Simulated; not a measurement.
# N: what changed settings do, part 2 of 2

The task: vary one input for N at random, run each variation, and where one fails, undo its changes one group at a time.

DFT PBE, scalar-relativistic, plane waves, PAW for the reference; the trials change it, as their inputs show. Earlier steps stand in the parts before.

These settings were drawn at random to show what each does; none of the numbers is a converged property of the crystal.

The input of step 2, to which the differences refer:

```yaml
crystal:
  lattice:
    - [2.5194737886, 0.0, 0.0]
    - [-1.2597368943, 2.1819283051, 0.0]
    - [0.0, 0.0, 2.446002]
  atoms:
    - { symbol: "N", position: [0.66666667, 0.33333333, 0.25] }
    - { symbol: "N", position: [0.33333333, 0.66666667, 0.75] }
basis:
  ecutwfc: 420
kpoints:
  mp_grid: { grid: [12, 12, 10] }
hamiltonian:
  xc: pbe
scf:
  occupations: { method: gaussian, width: 0.1 }
output:
  forces: true
  stress: true
  eigenvalues: true
```

### 9 Trial 6

File input.yaml:

```yaml
crystal:
  lattice:
    - [2.5278441949, 0.0, 0.0]
    - [-1.2639220975, 2.1891772896, 0.0]
    - [0.0, 0.0, 2.4541283122]
  atoms:
    - { symbol: "N", position: [0.6666666667, 0.3333333333, 0.25] }
    - { symbol: "N", position: [0.3333333333, 0.6666666667, 0.75] }
basis:
  ecutwfc: 460
kpoints:
  mp_grid: { grid: [6, 6, 6] }
hamiltonian:
  xc: pbe
scf:
  occupations: { method: gaussian, width: 0.1 }
  convergence: { dr2_threshold: "1e-10 eV" }
output:
  forces: true
  stress: true
  eigenvalues: true
relax:
  adjacent_minimum: "off"
  f_tol: 0.09
  max_steps: 5
  cell: { p_target: -3 }
```

On the command line:

```console
$ dft run input.yaml --threads 1 --pin off --max-ram 1331MiB --backend cpu --events-out ev --progress --plain --runs-dir out
```

Log:

```text
Warning: RAYON_NUM_THREADS=1 ignored (pool sized by the plan → 1); use --threads N
The last accepted step is kept in <dir> (removed where the run ends without a failure and the disk answers)
Engine: dft, x86_64-unknown-linux-gnu
Pseudopotentials: kind: paw
Pseudopotential: N, paw, valence charge 5, recommended cutoff 420 eV (normal), N.paw
Functional definition: PBE
  parameter kappa = 0.804
  parameter beta = 0.06672455060314922
  exchange = pbe_x(kappa = kappa, mu = beta*pi^2/3)
  correlation = pbe_c(beta = beta)
Crystal: 2 atoms, lattice volume = 13.581 Å³
Basis set: ecut = 460 eV, 315 PW (Γ), exchange–correlation on 36×36×36 points (8 copies of the dense FFT grid, shifted against one another)
Bands: 9, of which v1, the nominal top of the filled ones, is band 5 counted from 1 (4 counted from 0)
Symmetry: 24 space group operations
Space group: P63/mmc (ITA 194), of the structure as read, at distance tolerance 2.4e-5 Å
k-points: 28 of 216
Non-local potential: N, projectors of the file, l = 0: 2, l = 1: 2, l = 2: 1
PAW form: soft (Blöchl's): semilocal exchange-correlation on the pseudo side does not see the compensation charge
PAW one-centre angular grid: N, 110 points (default); XC on 64 Gauss nodes
Initial density: superposition of atomic densities (neutral atoms: chi_scale 0, normalization atom), corrected by the library's trained network
Initial wavefunctions: pseudopotential atomic-orbital guess
Functional: x = pbe(κ = 0.804, μ = 0.2195149727645171), c = pbe(β = 0.06672455060314922)
SCF iter   1: F=—  HF=-760.663523 eV  |F-HF|=—  |Δ(HF+E_count)|=         —  Δρ=8.17e-3  dr2=1.88e-3  ethr=1.77e-3  ⟨swp⟩=4.6  Hψ=1520  notcnv=0
preconditioner: auto → none  [insulator: Δε(μ)=0.174 eV  Ē_g=15.109 eV  σ=0.100 eV  W_gap=0.55  n_scr=2 (ndim 8)  ℏωp=31.9 eV  f_vac=0.000  D(μ)=0.82/eV (n_scr^D=8)  ε∞_Penn≈5.4]
SCF iter   2: F=—  HF=-760.664246 eV  |F-HF|=—  |Δ(HF+E_count)|=   7.22e-4  Δρ=3.93e-3  dr2=4.27e-4  ethr=1.88e-5  ⟨swp⟩=1.2  Hψ=485  notcnv=0
SCF iter   3: F=—  HF=-760.664741 eV  |F-HF|=—  |Δ(HF+E_count)|=   4.95e-4  Δρ=2.06e-4  dr2=1.57e-6  ethr=4.27e-6  ⟨swp⟩=2.5  Hψ=390  notcnv=0
SCF iter   4: F=—  HF=-760.664688 eV  |F-HF|=—  |Δ(HF+E_count)|=   5.27e-5  Δρ=2.57e-5  dr2=2.57e-8  ethr=1.57e-8  ⟨swp⟩=2.4  Hψ=389  notcnv=0
SCF iter   5: F=—  HF=-760.664689 eV  |F-HF|=—  |Δ(HF+E_count)|=   6.77e-8  Δρ=2.71e-6  dr2=3.17e-10  ethr=2.57e-10  ⟨swp⟩=2.2  Hψ=385  notcnv=0
SCF iter   6: F=-760.664689 eV  HF=-760.664689 eV  |F-HF|=1.36e-12  |Δ(HF+E_count)|=  6.20e-10  Δρ=1.47e-7  dr2=8.41e-13  ethr=1.00e-12  ⟨swp⟩=4.3  Hψ=827  notcnv=0
SCF 1 converged in 6 iterations: F = -760.664689 eV  dr2 = 8.41e-13
relax step   1: F+E_penalty+E_count = -760.66468854 eV  Δ(F+E_penalty+E_count) = +0.000e0 eV  max|allowed force component| = 1.295e-16 eV/Å  Δτ_max = 0.0000 Å  P = +9.969 GPa  Ω = 13.581 Å³  (6 SCF iters, accepted)
Crystal: 2 atoms, lattice volume = 14.095 Å³
Initial density: handed on by an earlier stage of this run
Initial wavefunctions: those handed on with the density
iter 1 solved again at ethr=1.84e-5 eV; its pass at ethr=3.10e-3 eV (dr2=1.84e-3 eV) is discarded
SCF iter   1: F=—  HF=-760.683705 eV  |F-HF|=—  |Δ(HF+E_count)|=         —  Δρ=7.10e-3  dr2=1.77e-3  ethr=1.84e-5  ⟨swp⟩=1.1  Hψ=2017  notcnv=0
preconditioner: auto → none  [insulator: Δε(μ)=0.102 eV  Ē_g=14.778 eV  σ=0.100 eV  W_gap=0.52  n_scr=0 (ndim 8)  ℏωp=31.3 eV  f_vac=0.000  D(μ)=0.97/eV (n_scr^D=8)  ε∞_Penn≈5.5]
SCF iter   2: F=—  HF=-760.683468 eV  |F-HF|=—  |Δ(HF+E_count)|=   2.37e-4  Δρ=3.16e-3  dr2=3.36e-4  ethr=1.77e-5  ⟨swp⟩=1.0  Hψ=252  notcnv=0
SCF iter   3: F=—  HF=-760.683452 eV  |F-HF|=—  |Δ(HF+E_count)|=   1.59e-5  Δρ=1.29e-4  dr2=1.03e-6  ethr=3.36e-6  ⟨swp⟩=1.5  Hψ=295  notcnv=0
SCF iter   4: F=—  HF=-760.683398 eV  |F-HF|=—  |Δ(HF+E_count)|=   5.34e-5  Δρ=1.79e-5  dr2=1.65e-8  ethr=1.03e-8  ⟨swp⟩=2.5  Hψ=388  notcnv=0
iter 5 did not close the SCF: its close was put off for the readings that it lacked (scf_convergence_deferred on its scf_iter line)
SCF iter   5: F=-760.683398 eV  HF=-760.683398 eV  |F-HF|=1.81e-10  |Δ(HF+E_count)|=   1.97e-8  Δρ=1.58e-6  dr2=9.71e-11  ethr=1.65e-10  ⟨swp⟩=2.6  Hψ=394  notcnv=0
SCF iter   6: F=-760.683398 eV  HF=-760.683398 eV  |F-HF|=1.14e-13  |Δ(HF+E_count)|=  2.28e-10  Δρ=1.15e-7  dr2=6.71e-13  ethr=1.00e-12  ⟨swp⟩=2.1  Hψ=885  notcnv=0
SCF 2 converged in 6 iterations: F = -760.683398 eV  dr2 = 6.71e-13
relax step   2: F+E_penalty+E_count = -760.68339836 eV  Δ(F+E_penalty+E_count) = -1.871e-2 eV  max|allowed force component| = 1.527e-16 eV/Å  Δτ_max = 0.0000 Å  P = +4.757 GPa  Ω = 14.095 Å³  energy of the carried Pulay correction = -6.915e-4 eV  (6 SCF iters, accepted)
Crystal: 2 atoms, lattice volume = 14.588 Å³
Basis set: ecut = 460 eV, 327 PW (Γ), exchange–correlation on 36×36×36 points (8 copies of the dense FFT grid, shifted against one another)
iter 1 solved again at ethr=1.43e-5 eV; its pass at ethr=3.10e-3 eV (dr2=1.43e-3 eV) is discarded
SCF iter   1: F=—  HF=-760.687480 eV  |F-HF|=—  |Δ(HF+E_count)|=         —  Δρ=3.61e-3  dr2=1.38e-3  ethr=1.43e-5  ⟨swp⟩=1.0  Hψ=1865  notcnv=0
preconditioner: auto → none  [insulator: Δε(μ)=0.147 eV  Ē_g=14.474 eV  σ=0.100 eV  W_gap=0.63  n_scr=2 (ndim 8)  ℏωp=30.7 eV  f_vac=0.000  D(μ)=0.73/eV (n_scr^D=8)  ε∞_Penn≈5.5]
SCF iter   2: F=—  HF=-760.687149 eV  |F-HF|=—  |Δ(HF+E_count)|=   3.31e-4  Δρ=1.27e-3  dr2=1.73e-4  ethr=1.38e-5  ⟨swp⟩=2.0  Hψ=388  notcnv=0
SCF iter   3: F=—  HF=-760.687152 eV  |F-HF|=—  |Δ(HF+E_count)|=   2.36e-6  Δρ=2.29e-4  dr2=2.97e-6  ethr=1.73e-6  ⟨swp⟩=2.7  Hψ=397  notcnv=0
SCF iter   4: F=—  HF=-760.687099 eV  |F-HF|=—  |Δ(HF+E_count)|=   5.23e-5  Δρ=8.06e-6  dr2=2.74e-9  ethr=2.97e-8  ⟨swp⟩=2.5  Hψ=389  notcnv=0
SCF iter   5: F=—  HF=-760.687101 eV  |F-HF|=—  |Δ(HF+E_count)|=   1.87e-6  Δρ=9.34e-7  dr2=3.03e-11  ethr=2.74e-11  ⟨swp⟩=2.2  Hψ=381  notcnv=0
SCF iter   6: F=-760.687101 eV  HF=-760.687101 eV  |F-HF|=2.27e-13  |Δ(HF+E_count)|=  8.63e-11  Δρ=3.83e-8  dr2=6.82e-14  ethr=1.00e-12  ⟨swp⟩=2.1  Hψ=847  notcnv=0
SCF 3 converged in 6 iterations: F = -760.687101 eV  dr2 = 6.82e-14
relax step   3: F+E_penalty+E_count = -760.68710129 eV  Δ(F+E_penalty+E_count) = -3.703e-3 eV  max|allowed force component| = 2.498e-16 eV/Å  Δτ_max = 0.0000 Å  P = -2.935 GPa  Ω = 14.588 Å³  energy of the carried Pulay correction = -1.293e-3 eV  (6 SCF iters, accepted)
[... 16 lines left out ...]
relax step   4: F+E_penalty+E_count = -760.68704582 eV  Δ(F+E_penalty+E_count) = +5.546e-5 eV  max|allowed force component| = 1.850e-16 eV/Å  Δτ_max = 0.0000 Å  P = -2.994 GPa  Ω = 14.591 Å³  energy of the carried Pulay correction = -1.296e-3 eV  (8 SCF iters, accepted)
Basis set: ecut = 460 eV, 327 PW (Γ), exchange–correlation on 40×40×36 points (8 copies of the dense FFT grid, shifted against one another)
Initial wavefunctions: pseudopotential atomic-orbital guess (no wavefunctions were taken with the density)
iter 1 solved again at ethr=1.64e-8 eV; its pass at ethr=3.10e-3 eV (dr2=1.64e-6 eV) is discarded
SCF iter   1: F=—  HF=-760.689473 eV  |F-HF|=—  |Δ(HF+E_count)|=         —  Δρ=2.89e-4  dr2=1.26e-6  ethr=1.64e-8  ⟨swp⟩=2.9  Hψ=2230  notcnv=0
preconditioner: auto → none  [insulator: Δε(μ)=0.152 eV  Ē_g=14.466 eV  σ=0.100 eV  W_gap=0.63  n_scr=2 (ndim 8)  ℏωp=30.7 eV  f_vac=0.000  D(μ)=0.72/eV (n_scr^D=8)  ε∞_Penn≈5.5]
SCF iter   2: F=—  HF=-760.689440 eV  |F-HF|=—  |Δ(HF+E_count)|=   3.35e-5  Δρ=1.41e-4  dr2=2.54e-7  ethr=1.26e-8  ⟨swp⟩=2.1  Hψ=390  notcnv=0
SCF iter   3: F=—  HF=-760.689442 eV  |F-HF|=—  |Δ(HF+E_count)|=   2.49e-6  Δρ=1.25e-5  dr2=2.52e-9  ethr=2.54e-9  ⟨swp⟩=2.0  Hψ=390  notcnv=0
iter 4 did not close the SCF: its close was put off for the readings that it lacked (scf_convergence_deferred on its scf_iter line)
SCF iter   4: F=-760.689442 eV  HF=-760.689442 eV  |F-HF|=4.48e-11  |Δ(HF+E_count)|=   2.13e-8  Δρ=6.75e-7  dr2=1.38e-11  ethr=2.52e-11  ⟨swp⟩=2.0  Hψ=390  notcnv=0
iter 5 did not close the SCF: its close was put off for the readings that it lacked (scf_convergence_deferred on its scf_iter line)
SCF iter   5: F=-760.689442 eV  HF=-760.689442 eV  |F-HF|=1.14e-13  |Δ(HF+E_count)|=  4.80e-11  Δρ=4.28e-8  dr2=6.26e-14  ethr=1.00e-12  ⟨swp⟩=1.7  Hψ=318  notcnv=0
SCF iter   6: F=-760.689442 eV  HF=-760.689442 eV  |F-HF|=1.14e-13  |Δ(HF+E_count)|=  1.14e-13  Δρ=4.71e-9  dr2=5.84e-16  ethr=1.00e-12  ⟨swp⟩=1.7  Hψ=672  notcnv=0
SCF 5 converged in 6 iterations: F = -760.689442 eV  dr2 = 5.84e-16
relax step   5: F+E_penalty+E_count = -760.68944229 eV  Δ(F+E_penalty+E_count) = -2.396e-3 eV  max|allowed force component| = 2.591e-16 eV/Å  Δτ_max = 0.0000 Å  P = -2.672 GPa  Ω = 14.591 Å³  stress off target by 3.84e-1 GPa  SCF on the basis re-selected at this cell (its energy is not comparable with the rows above)  (6 SCF iters)
basis re-selected at this cell: Δ(F+E_penalty+E_count) = -2.396e-3 eV, ΔP = +0.322 GPa vs the last step (what re-selecting the basis moved, of the pressure what is left beyond the Pulay correction that the steps carried, after the strain that the cell walked since its last selection, with what the two solves' SCF thresholds leave and, on support functions, any second-order correction that the steps lacked; it is no measure of the basis error at this ecutwfc). The dense FFT grid was sized anew with the basis: this SCF ran on 20×20×18 points, the steps before it on 18×18×18, so part of this shift can come from that change (see relax.cell in the input reference). This SCF's stress stands 3.84e-1 GPa from its target on what of the cell is left free (relax.cell.stress_tol is 5.00e-2 GPa) and its largest allowed force component is 2.59e-16 eV/Å (relax.f_tol is 9.00e-2 eV/Å): not within both, so this SCF does not close the relaxation
Step failed. What follows is not a result of the run: it is the report of the last solve that finished, which converged after 6 SCF iterations.
Free energy (F): -760.689442 eV
Harris-Foulkes:  -760.689442 eV  (|F-HF|=1.14e-13)
Internal energy: -760.685854 eV  (E = F + TS)
E sigma→0 (E₀):  -760.687648 eV
Entropy (-TS):   -0.003589 eV (-1.794 meV/atom)
Fermi energy:    8.620669 eV
--- Per-component energies (eV) ---
  E_band       = 7.859925
  E_kinetic    = 241.377315
  E_local      = -263.555241  (includes V_loc(G=0)·N_el)
  E_nonlocal   = 94.992640
  E_hartree    = 57.921242
  E_xc         = -116.166053
  E_vxc        = -147.474788  (∫ρ·V_xc dr)
  E_paw        = -250.227501  (= ΣΔE_a)
  E_vpaw       = -33.322567  (= ΣTr[D̂ρ^β])
  E_aug_tail   = 0.000082  (compensation charges beyond the density's cutoff)
  E_ewald      = -525.028338
  E_smearing   = -0.003589  (= −TS)
  E_closure    = -0.000000  (closes the sum)
  Σ components = -760.689442   (vs F -760.689442, Δ=0.00e0)
--- Forces (eV/Å), atoms counted from 1 ---
  atom   1  N     -0.00000000    -0.00000000     0.00000000
  atom   2  N      0.00000000     0.00000000     0.00000000
  max |Σ_I F_I| component: 2.78e-17 eV/Å
--- Stress (GPa, compression-positive) ---
       -2.615651       0.000000       0.000000
        0.000000      -2.615651       0.000000
        0.000000       0.000000      -2.784515
  P = ⅓ Tr σ = -2.6719 GPa (-26.719 kbar)
--- Band table (eV; the first three rows and the last of 28) ---
  k-point 0: bands = ["-12.1392", "2.5444", "4.8210", "6.4769", "6.4769", "11.4126", "11.4126", "14.4289", "23.4769"]
  k-point 1: bands = ["-11.5960", "-0.1441", "6.5309", "6.8569", "6.8569", "11.2270", "11.2270", "13.7684", "25.4780"]
  k-point 2: bands = ["-9.9866", "-3.9614", "7.9007", "7.9007", "8.4028", "10.5380", "10.5380", "12.1635", "27.7593"]
  k-point 27: bands = ["-3.5638", "-3.5638", "1.0645", "1.0645", "5.5153", "5.5153", "14.2673", "14.2673", "28.6032"]
End of that report.
this run last wrote the structure of step 5 to <dir>
Error: variable-cell relaxation did not converge after 5 `relax_step` rows, as none of its last 1 fresh-basis SCF(s) at a relaxed cell met both thresholds with a finite energy. The last misses `relax.cell.stress_tol`: largest allowed force component 2.59e-16 eV/Å (`relax.f_tol` 9.00e-2 eV/Å), stress off the target on the free part of the cell 3.84e-1 GPa (`relax.cell.stress_tol` 5.00e-2 GPa), F+E_penalty+E_count -760.68944229 eV. The closest is row 5, whose structure comes with this error. Larger ratio of force or stress to its threshold at each such SCF whose figures are numbers: 7.687. The dense FFT grid had 18×18×18 points at the cell where the steps before the first such SCF started and, at each such SCF in turn, 20×20×18, so 1 of them had another grid than the one listed just before. After the last such SCF `relax.max_steps` ran out. If the threshold ratios fall while the rows' cell is stable, continue in a new run from this error's structure with a larger `relax.max_steps`. Ratios that fall only as the cell collapses won't converge, and for ratios that don't fall see `relax.cell`. Where this run's directory can be resumed (`checkpoint.write`), a resume goes on for up to `relax.max_steps` more
  cell:  # Å, volume = 14.5907 Å³
    - [2.610204164708398, 2.980805509468834e-11, 0.0]
    - [-1.3051020823800135, 2.26050311568651, 0.0]
    - [0.0, 0.0, 2.4728370912653515]
  atoms:
    - { symbol: N, position: [0.6666666666666665, 0.33333333333333326, 0.24999999999999994] }
    - { symbol: N, position: [0.3333333333333332, 0.6666666666666664, 0.7499999999999998] }
```

Run time: 5.5 s. Hardware: 1 thread of an x86-64 CPU, shared host; peak memory 0.27 GiB.

The run stops unconverged after 32 SCF iterations.

### 10 Trial 6, with the task set back

input.yaml: that of step 9 with these lines changed.

```diff
@@ -21,6 +21 @@
   eigenvalues: true
-relax:
-  adjacent_minimum: "off"
-  f_tol: 0.09
-  max_steps: 5
-  cell: { p_target: -3 }
```

On the command line:

```console
$ dft run input.yaml --threads 1 --pin off --max-ram 1331MiB --backend cpu --events-out ev --progress --plain --runs-dir out
```

Log (excerpt; [...] marks lines left out):

```text
[...]
SCF converged after 6 iterations
Free energy (F): -760.664689 eV
[...]
E sigma→0 (E₀):  -760.662629 eV
Entropy (-TS):   -0.004119 eV (-2.059 meV/atom)
Fermi energy:    9.952404 eV
[...]
--- Forces (eV/Å), atoms counted from 1 ---
  atom   1  N      0.00000000    -0.00000000     0.00000000
  atom   2  N     -0.00000000     0.00000000     0.00000000
[...]
--- Stress (GPa, compression-positive) ---
       12.765888      -0.000000       0.000000
       -0.000000      12.765888       0.000000
        0.000000       0.000000       4.375990
  P = ⅓ Tr σ = 9.9693 GPa (99.693 kbar)
--- Band table (eV; the first three rows and the last of 28) ---
  k-point 0: bands = ["-11.8575", "4.2289", "5.3268", "7.7370", "7.7370", "12.8694", "12.8694", "16.1410", "24.6718"]
[...]
```

It took 1.2 s on 1 thread of an x86-64 CPU, shared host; peak memory 0.26 GiB.

The run converges in 6 SCF iterations on 28 irreducible k-points: energy 13.0 meV per atom below the reference, pressure 9.97 GPa, no gap on the mesh.

### 11 Results

This closing draws on all 2 parts.

| trial | keys drawn | first outcome | set back | last run, energy against the reference (per atom) | its CPU time |
| --- | --- | --- | --- | --- | --- |
| 1 | the wavefunction cutoff | converged | none | 6.87 eV | 1.5 s |
| 2 | the wavefunction cutoff, the k-points, the occupations | converged | none | 373 meV | 0.58 s |
| 3 | the Hubbard term, the wavefunction cutoff, the k-points, the mixing, the density cutoff, the spin settings | converged | none | n/a | 1.4 s |
| 4 | the band count, the wavefunction cutoff, the spin settings | refused | the band count | 356 meV | 2.7 s |
| 5 | the charge | converged | none | n/a | 2.4 s |
| 6 | the structure, the wavefunction cutoff, the SCF limits, the k-points, the task | not converged | the task | -13.0 meV | 0.96 s |

Of the 6 drawn inputs in this table 4 converged at once. Energies (at zero smearing) are compared only where functional, U, dispersion, potentials, charge, fields and number of atoms are the reference's. The inputs are trials, many of them unsound on purpose. Their numbers show the effect of the settings and aren't properties of the material.
